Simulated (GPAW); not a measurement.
# CuI2 (P4/mmm) in GPAW: convergence with k mesh

Aim: find how far k mesh must go before the results for CuI2 settle, at LDA. This setting moves, with any that are tied to it; all else stays.

All numbers are computed with GPAW 26.7.0; they aren't measurements. Logs are shortened: lines on timing, memory, paths and dates and some standing lists are left out, and cuts for length are marked. The log counts tension as positive stress, the text compression.

## 1. The crystal as given

Symmetry: P4/mmm, No. 123, tetragonal system. The conventional cell has a = 5.200 Å, b = 5.200 Å, c = 4.544 Å, α = 90.00°, β = 90.00°, γ = 90.00°. Around I (site symmetry mmm) lie 2 Cu at 2.60 Å. Cu (site symmetry 4/mmm) is surrounded by 4 I at 2.60 Å.

The cell comes from a database or a generator and needn't be the stable form of this composition.

## 2. With k mesh 1 × 1 × 2

run.py reads:

```python
from ase.dft.bandgap import bandgap
from ase.io import read, write
from ase.units import GPa
from gpaw import GPAW, PW

atoms = read('POSCAR')

calc = GPAW(mode=PW(600),
            xc='LDA',
            kpts={'size': (1, 1, 2), 'gamma': True},
            occupations={'name': 'fermi-dirac', 'width': 0.05},
            nbands=25,
            convergence={'density': 1e-05, 'energy': 1e-05},
            maxiter=100,
            txt='gpaw.txt')
atoms.calc = calc
energy = atoms.get_potential_energy()
forces = atoms.get_forces()
stress = atoms.get_stress()
calc.write('gs.gpw')
write('result.traj', atoms)
print(f'Energy: {energy:.6f} eV')
print('Forces (eV/A):')
print(forces.round(4))
print('Stress (GPa):', (stress / GPa).round(3))
print('Fermi level:', round(calc.get_fermi_level(), 4), 'eV')
print(f'Gap: {bandgap(calc)[0]:.4f} eV, direct: {bandgap(calc, direct=True)[0]:.4f} eV')
```

POSCAR reads:

```
CuI2
1.0
    5.2003840000      0.0000000000      0.0000000000
    0.0000000000      5.2003840000      0.0000000000
    0.0000000000      0.0000000000      4.5441700000
I Cu
2 1
Direct
    0.5000000000      0.0000000000      0.0000000000
    0.0000000000      0.5000000000      0.0000000000
    0.0000000000      0.0000000000      0.0000000000
```

Potentials or basis: the program's PAW data sets (release 1.2.1) made for this functional, pw.

Command:

```console
$ OMP_NUM_THREADS=1 python run.py
```

It took 7.3 s on 1 thread of Arm Neoverse V1, shared host; peak memory 0.16 GiB.

What came out:

| Item | Value |
| --- | --- |
| Free energy | -5.5478 eV |
| Pressure | 1.7 GPa |
| Band gap on the k mesh | none (metal or under the smearing width) |

## 3. With k mesh 2 × 2 × 2

Edit run.py of step 2 so:

```diff
@@ -9,3 +9,3 @@
             xc='LDA',
-            kpts={'size': (1, 1, 2), 'gamma': True},
+            kpts={'size': (2, 2, 2), 'gamma': True},
             occupations={'name': 'fermi-dirac', 'width': 0.05},
```

POSCAR is that of step 2.

Potentials or basis: the program's PAW data sets (release 1.2.1) made for this functional, pw.

Command:

```console
$ OMP_NUM_THREADS=1 python run.py
```

Run time: 16 s. Hardware: 1 thread of Arm Neoverse V1, shared host; peak memory 0.18 GiB.

What came out:

| Item | Value |
| --- | --- |
| Free energy | -8.3033 eV |
| Pressure | -2.2 GPa |
| Band gap on the k mesh | none (metal or under the smearing width) |

## 4. With k mesh 2 × 2 × 3

Edit run.py of step 3 so:

```diff
@@ -9,3 +9,3 @@
             xc='LDA',
-            kpts={'size': (2, 2, 2), 'gamma': True},
+            kpts={'size': (2, 2, 3), 'gamma': True},
             occupations={'name': 'fermi-dirac', 'width': 0.05},
```

POSCAR is that of step 3.

Command:

```console
$ OMP_NUM_THREADS=1 python run.py
```

Wall time 16 s (1 thread of Arm Neoverse V1, shared host); peak memory 0.17 GiB.

What came out:

| Quantity | Value |
| --- | --- |
| Free energy | -8.3979 eV |
| Pressure | -2.6 GPa |
| Band gap on the k mesh | none (metal or under the smearing width) |

## 5. With k mesh 3 × 3 × 3

Edit run.py of step 4 so:

```diff
@@ -9,3 +9,3 @@
             xc='LDA',
-            kpts={'size': (2, 2, 3), 'gamma': True},
+            kpts={'size': (3, 3, 3), 'gamma': True},
             occupations={'name': 'fermi-dirac', 'width': 0.05},
```

POSCAR is that of step 4.

Command:

```console
$ OMP_NUM_THREADS=1 python run.py
```

It took 13 s on 1 thread of Arm Neoverse V1, shared host; peak memory 0.17 GiB.

The run converged. Its results:

| Property | Result |
| --- | --- |
| Free energy | -8.0624 eV |
| Pressure | -2.0 GPa |
| Band gap on the k mesh | none (metal or under the smearing width) |

## 6. With k mesh 3 × 3 × 4

Edit run.py of step 5 so:

```diff
@@ -9,3 +9,3 @@
             xc='LDA',
-            kpts={'size': (3, 3, 3), 'gamma': True},
+            kpts={'size': (3, 3, 4), 'gamma': True},
             occupations={'name': 'fermi-dirac', 'width': 0.05},
```

POSCAR is that of step 5.

Potentials or basis: the program's PAW data sets (release 1.2.1) made for this functional, pw.

Command:

```console
$ OMP_NUM_THREADS=1 python run.py
```

It took 18 s on 1 thread of Arm Neoverse V1, shared host; peak memory 0.18 GiB.

It converged, with:

```
Free energy            : -8.0696 eV
Pressure               : -2.0 GPa
Band gap on the k mesh : none (metal or under the smearing width)
```

## 7. With k mesh 4 × 4 × 5

Edit run.py of step 6 so:

```diff
@@ -9,3 +9,3 @@
             xc='LDA',
-            kpts={'size': (3, 3, 4), 'gamma': True},
+            kpts={'size': (4, 4, 5), 'gamma': True},
             occupations={'name': 'fermi-dirac', 'width': 0.05},
```

POSCAR is that of step 6.

Command:

```console
$ OMP_NUM_THREADS=1 python run.py
```

Wall time 33 s (1 thread of Arm Neoverse V1, shared host); peak memory 0.2 GiB.

The run converged. Its results:

* Free energy: -7.9402 eV
* Pressure: -1.7 GPa
* Band gap on the k mesh: none (metal or under the smearing width)

## 8. With k mesh 5 × 5 × 5

Edit run.py of step 7 so:

```diff
@@ -9,3 +9,3 @@
             xc='LDA',
-            kpts={'size': (4, 4, 5), 'gamma': True},
+            kpts={'size': (5, 5, 5), 'gamma': True},
             occupations={'name': 'fermi-dirac', 'width': 0.05},
```

POSCAR is that of step 7.

Command:

```console
$ OMP_NUM_THREADS=1 python run.py
```

It took 36 s on 1 thread of Arm Neoverse V1, shared host; peak memory 0.2 GiB.

Results (log left out):

| Property | Result |
| --- | --- |
| Free energy | -7.9652 eV |
| Pressure | -1.7 GPa |
| Band gap on the k mesh | none (metal or under the smearing width) |

## 9. With k mesh 6 × 6 × 7

Edit run.py of step 8 so:

```diff
@@ -9,3 +9,3 @@
             xc='LDA',
-            kpts={'size': (5, 5, 5), 'gamma': True},
+            kpts={'size': (6, 6, 7), 'gamma': True},
             occupations={'name': 'fermi-dirac', 'width': 0.05},
```

POSCAR is that of step 8.

Potentials or basis: the program's PAW data sets (release 1.2.1) made for this functional, pw.

Command:

```console
$ OMP_NUM_THREADS=1 python run.py
```

Run time: 71 s. Hardware: 1 thread of Arm Neoverse V1, shared host; peak memory 0.26 GiB.

It converged, with:

```
Free energy            : -7.9995 eV
Pressure               : -1.8 GPa
Band gap on the k mesh : none (metal or under the smearing width)
```

## 10. With k mesh 7 × 7 × 8

Edit run.py of step 9 so:

```diff
@@ -9,3 +9,3 @@
             xc='LDA',
-            kpts={'size': (6, 6, 7), 'gamma': True},
+            kpts={'size': (7, 7, 8), 'gamma': True},
             occupations={'name': 'fermi-dirac', 'width': 0.05},
```

POSCAR is that of step 9.

Potentials or basis: the program's PAW data sets (release 1.2.1) made for this functional, pw.

Command:

```console
$ OMP_NUM_THREADS=1 python run.py
```

gpaw.txt:

```text
__  _  _
 | _ |_)|_||  |
 |__||  | ||/\| - 26.7.0

Input parameters:
  mode=PW(ecut=600.0),
  convergence={'density': 1e-05, 'energy': 1e-05},
  kpts=MonkhorstPack(size=(7, 7, 8), gamma=True),
  maxiter=100,
  nbands=25,
  occupations=Occupations(name='fermi-dirac', width=0.05),
  xc=XC(name='LDA')

Diagonalizing LCAO Hamiltonian
Converting LCAO to pw mode
    .------------.
   /|            |
  / |            |
 *  |            |
 |  |            |
 |  |            |
 |  .------------.
 | /            /
 |/            /
 Cu----I------*

Atoms  # Å, Bohr magnetons
|   | symbol |        x |        y |        z |    initial magnetic moments |
|---|--------|----------|----------|----------|-----------------------------|
| 0 |      I | 2.600192 | 0.000000 | 0.000000 | ( 0.0000,  0.0000,  0.0000) |
| 1 |      I | 0.000000 | 2.600192 | 0.000000 | ( 0.0000,  0.0000,  0.0000) |
| 2 |     Cu | 0.000000 | 0.000000 | 0.000000 | ( 0.0000,  0.0000,  0.0000) |

Unit cell  # Å
| periodic |        x |        y |        z |  lengths |    angles |
|----------|----------|----------|----------|----------|-----------|
|      yes | 5.200384 | 0.000000 | 0.000000 | 5.200384 | 90.000000 |
|      yes | 0.000000 | 5.200384 | 0.000000 | 5.200384 | 90.000000 |
|      yes | 0.000000 | 0.000000 | 4.544170 | 4.544170 | 90.000000 |

Number of symmetries: 16
Symmetry operations  # r_c * U_cc + t_c -> r_c
|    | kind |            matrix            |
|----|------|------------------------------|
|  0 |  E   |  1, 0, 0,  0, 1, 0,  0, 0, 1 |
|  1 |  σ   |  1, 0, 0,  0, 1, 0,  0, 0,-1 |
|  2 |  σ   |  1, 0, 0,  0,-1, 0,  0, 0, 1 |
|  3 |  C2  |  1, 0, 0,  0,-1, 0,  0, 0,-1 |
|  4 |  σ   |  0, 1, 0,  1, 0, 0,  0, 0, 1 |
|  5 |  C2  |  0, 1, 0,  1, 0, 0,  0, 0,-1 |
|  6 |  C4  |  0, 1, 0, -1, 0, 0,  0, 0, 1 |
|  7 |  S4  |  0, 1, 0, -1, 0, 0,  0, 0,-1 |
|  8 |  C4  |  0,-1, 0,  1, 0, 0,  0, 0, 1 |
|  9 |  S4  |  0,-1, 0,  1, 0, 0,  0, 0,-1 |
| 10 |  σ   |  0,-1, 0, -1, 0, 0,  0, 0, 1 |
| 11 |  C2  |  0,-1, 0, -1, 0, 0,  0, 0,-1 |
| 12 |  σ   | -1, 0, 0,  0, 1, 0,  0, 0, 1 |
| 13 |  C2  | -1, 0, 0,  0, 1, 0,  0, 0,-1 |
| 14 |  C2  | -1, 0, 0,  0,-1, 0,  0, 0, 1 |
| 15 |  i   | -1, 0, 0,  0,-1, 0,  0, 0,-1 |

BZ-sampling:
  Number of BZ points: 392
  Number of IBZ points: 50

  Monkhorst-Pack size: [7, 7, 8]
  Monkhorst-Pack shift: [0.0, 0.0, 0.0625]

K-points  # in reciprocal-cell coordinates
|     |                                coordinates |     weight |
|-----|--------------------------------------------|------------|
|   0 | (  0.00000000,   0.00000000,   0.00000000) | 0.00255102 |
|   1 | (  0.00000000,   0.00000000,   0.12500000) | 0.00510204 |
|   2 | (  0.00000000,   0.00000000,   0.25000000) | 0.00510204 |
|   3 | (  0.00000000,   0.00000000,   0.37500000) | 0.00510204 |
|   4 | (  0.00000000,   0.00000000,   0.50000000) | 0.00255102 |
|   5 | (  0.14285714,   0.00000000,   0.00000000) | 0.01020408 |
|   6 | (  0.14285714,   0.00000000,   0.12500000) | 0.02040816 |
|   7 | (  0.14285714,   0.00000000,   0.25000000) | 0.02040816 |
|   8 | (  0.14285714,   0.00000000,   0.37500000) | 0.02040816 |
|   9 | (  0.14285714,   0.00000000,   0.50000000) | 0.01020408 |
| ... |                                            |            |
|  49 | (  0.42857143,   0.42857143,   0.50000000) | 0.01020408 |

Plane wave coefficients: 4138
Cutoff: 600.0 eV

Spin-components: 1 (collinear spins)
Bands:           25
Projectors:      16
Spin-degeneracy: 2
Datatype:        complex128

Parallelization:
  kpt:    1
  domain: 1
  band:   1

Density:
  Valence electrons: 25.0
  Components: 1
  Grid points: [30 30 27]
  Charge: 0.0  # |e|

Potential:
  Grid points: [30 30 27]

species:
  I:
    name:    Iodine
    Z:       53.0
    valence: 7
    core:    46
    charge:  0.0  # [|e|]
    compensation charges:
      type: gauss
      rc: 0.37  # [Å]
      lmax: 2
    cutoffs:
      filter: 2.06  # [Å]
      core: 2.90  # [Å]
    projectors
    | kind |    occ | energy [eV] | rcut [Å] |
    |------|--------|-------------|----------|
    |   5s |  2.000 |     -17.626 |    1.164 |
    |   5p |  5.000 |      -7.241 |    1.164 |
    |    s |        |       9.585 |    1.164 |
    |    p |        |      19.970 |    1.164 |
    |    d |        |       0.000 |    1.164 |

    Using partial waves for I as LCAO basis

  Cu:
    name:    Copper
    Z:       29.0
    valence: 11
    core:    18
    charge:  0.0  # [|e|]
    compensation charges:
      type: gauss
      rc: 0.33  # [Å]
      lmax: 2
    cutoffs:
      filter: 2.06  # [Å]
      core: 2.43  # [Å]
    projectors
    | kind |    occ | energy [eV] | rcut [Å] |
    |------|--------|-------------|----------|
    |   4s |  1.000 |      -4.857 |    1.164 |
    |   4p |  0.000 |      -0.783 |    1.164 |
    |   3d | 10.000 |      -5.324 |    1.058 |
    |    s |        |      22.354 |    1.164 |
    |    p |        |      26.429 |    1.164 |
    |    d |        |      21.887 |    1.058 |

    Using partial waves for Cu as LCAO basis

Reference energy: -431718.067505  # eV

eigensolver:
  PPCG
  Converge bands: occupied
  niter=2

density mixing:
  MSR1-Mixer
  Pratt-step length: 0.05
  Maximum mixing coefficient: 0.75
  Old densities: 10
  SVD Regularization: 0.005
  Good broyden scale: 1.0
  Trust region scale: 1.0
  Backstep threshold: 4.0
  History deletion threshold: 6.0
  Fourier metric: weight=20.0, sigma=0.015

occupation numbers:
  Fermi-Dirac:
    width: 0.0500  # eV

poisson solver:
  ecut: 4800.0  # eV

xc functional:
  name: None

convergence criteria:
[... 6 lines left out ...]
|iter     | |      energy | eigst |  dens |
|---------|-|-------------|-------|-------|
|iter:   1| |   -9.181799 | -0.12 |       |
|iter:   2| |   -8.406513 | -1.62 | -1.11 |
|iter:   3| |   -8.048748 | -1.67 | -1.32 |
|iter:   4| |   -8.021171 | -2.80 | -1.64 |
|iter:   5| |   -7.999931 | -3.33 | -1.78 |
|iter:   6| |   -7.998087 | -4.13 | -2.32 |
|iter:   7| |   -7.997842 | -4.73 | -2.77 |
|iter:   8| |   -7.997804 | -5.49 | -3.24 |
|iter:   9| |   -7.997805c| -6.35 | -3.81 |
|iter:  10| |   -7.997805c| -7.67c| -4.69 |
|iter:  11| |   -7.997805c| -7.86c| -5.10c|

Converged in 11 steps
Energy contributions relative to reference atoms: (reference = -431718.067505)

Energy contributions:
  Kinetic:          -1.595420
  Coulomb:          -0.061291
  Zero:             -0.021420
  External:          0.000000
  Xc:               -6.309775
  Entropy:          -0.019800
  Spinorbit:         0.000000
  ----------------------------
  Free energy:      -8.007705
  Extrapolated:     -7.997805

dipole moment: (-36.782314, -36.782314, -54.519186)  # |e|*Ang

Fermi level: 0.918
Eigenvalues  # (at kpt = [0.000, 0.000, 0.000])
| band index |      eig [eV] | occ [0-2] |
|------------|---------------|-----------|
|          0 |       -11.839 |     2.000 |
|        ... |               |           |
|          5 |        -1.203 |     2.000 |
|          6 |        -1.061 |     2.000 |
|          7 |        -1.061 |     2.000 |
|          8 |        -0.974 |     2.000 |
|          9 |        -0.658 |     2.000 |
|         10 |         0.534 |     1.999 |
[... 8 lines left out ...]
|         19 |         9.974 |     0.000 |
|         20 |         9.974 |     0.000 |
|        ... |               |           |
|         24 |        14.050 |     0.000 |

No gap
No difference between direct/indirect transitions

Forces  # eV/Ang
|        x |        y |       z |
|----------|----------|---------|
|  0.00000 | -0.00000 | 0.00000 |  # I    0
| -0.00000 |  0.00000 | 0.00000 |  # I    1
|  0.00000 |  0.00000 | 0.00000 |  # Cu   2

Stress tensor  # eV/Ang^3
|        x |        y |        z |
|----------|----------|----------|
| 0.015673 | 0.000000 | 0.000000 |
| 0.000000 | 0.015673 | 0.000000 |
| 0.000000 | 0.000000 | 0.002976 |

# Writing to gs.gpw (mode='')
```

Wall time 91 s (1 thread of Arm Neoverse V1, shared host); peak memory 0.28 GiB.

What came out:

- Free energy: -8.0077 eV
- Pressure: -1.8 GPa
- Band gap on the k mesh: none (metal or under the smearing width)

## 11. Result

```tsv
k mesh	energy less the tightest run, at zero smearing (meV/atom)	pressure (GPa)	SCF cycles	CPU time (s)	peak memory (GiB)
1 × 1 × 2	835.63	1.65	15	7.3	0.16
2 × 2 × 2	-101.81	-2.21	14	16	0.18
2 × 2 × 3	-133.34	-2.61	14	16	0.17
3 × 3 × 3	-18.56	-1.96	11	13	0.17
3 × 3 × 4	-21.02	-2.01	11	18	0.18
4 × 4 × 5	22.91	-1.75	11	33	0.2
5 × 5 × 5	15.62	-1.72	12	36	0.2
6 × 6 × 7	3.00	-1.80	11	71	0.26
7 × 7 × 8	0.00	-1.83	11	91	0.28
```

Against the tightest run, the pressure stays within 0.1 GPa from 6 × 6 × 7 on. Not settled before the last step: the energy (to 1 meV/atom). Meshes of other sizes hit other points, so gaps and Fermi surfaces needn't settle smoothly. The tightest run that finished is the yardstick and may itself not be fully converged.

Caveats: with this Cu data set, volumes or pressures lay over 1.5 % or 2 GPa off other programs in two to four cells of ten; an odd number of electrons without spin polarisation forces a metal; a magnetic or distorted state may lie lower; the run has no spin polarisation; semilocal functionals often make such compounds metallic where correlation or magnetic order opens a gap, which also shifts bond lengths.
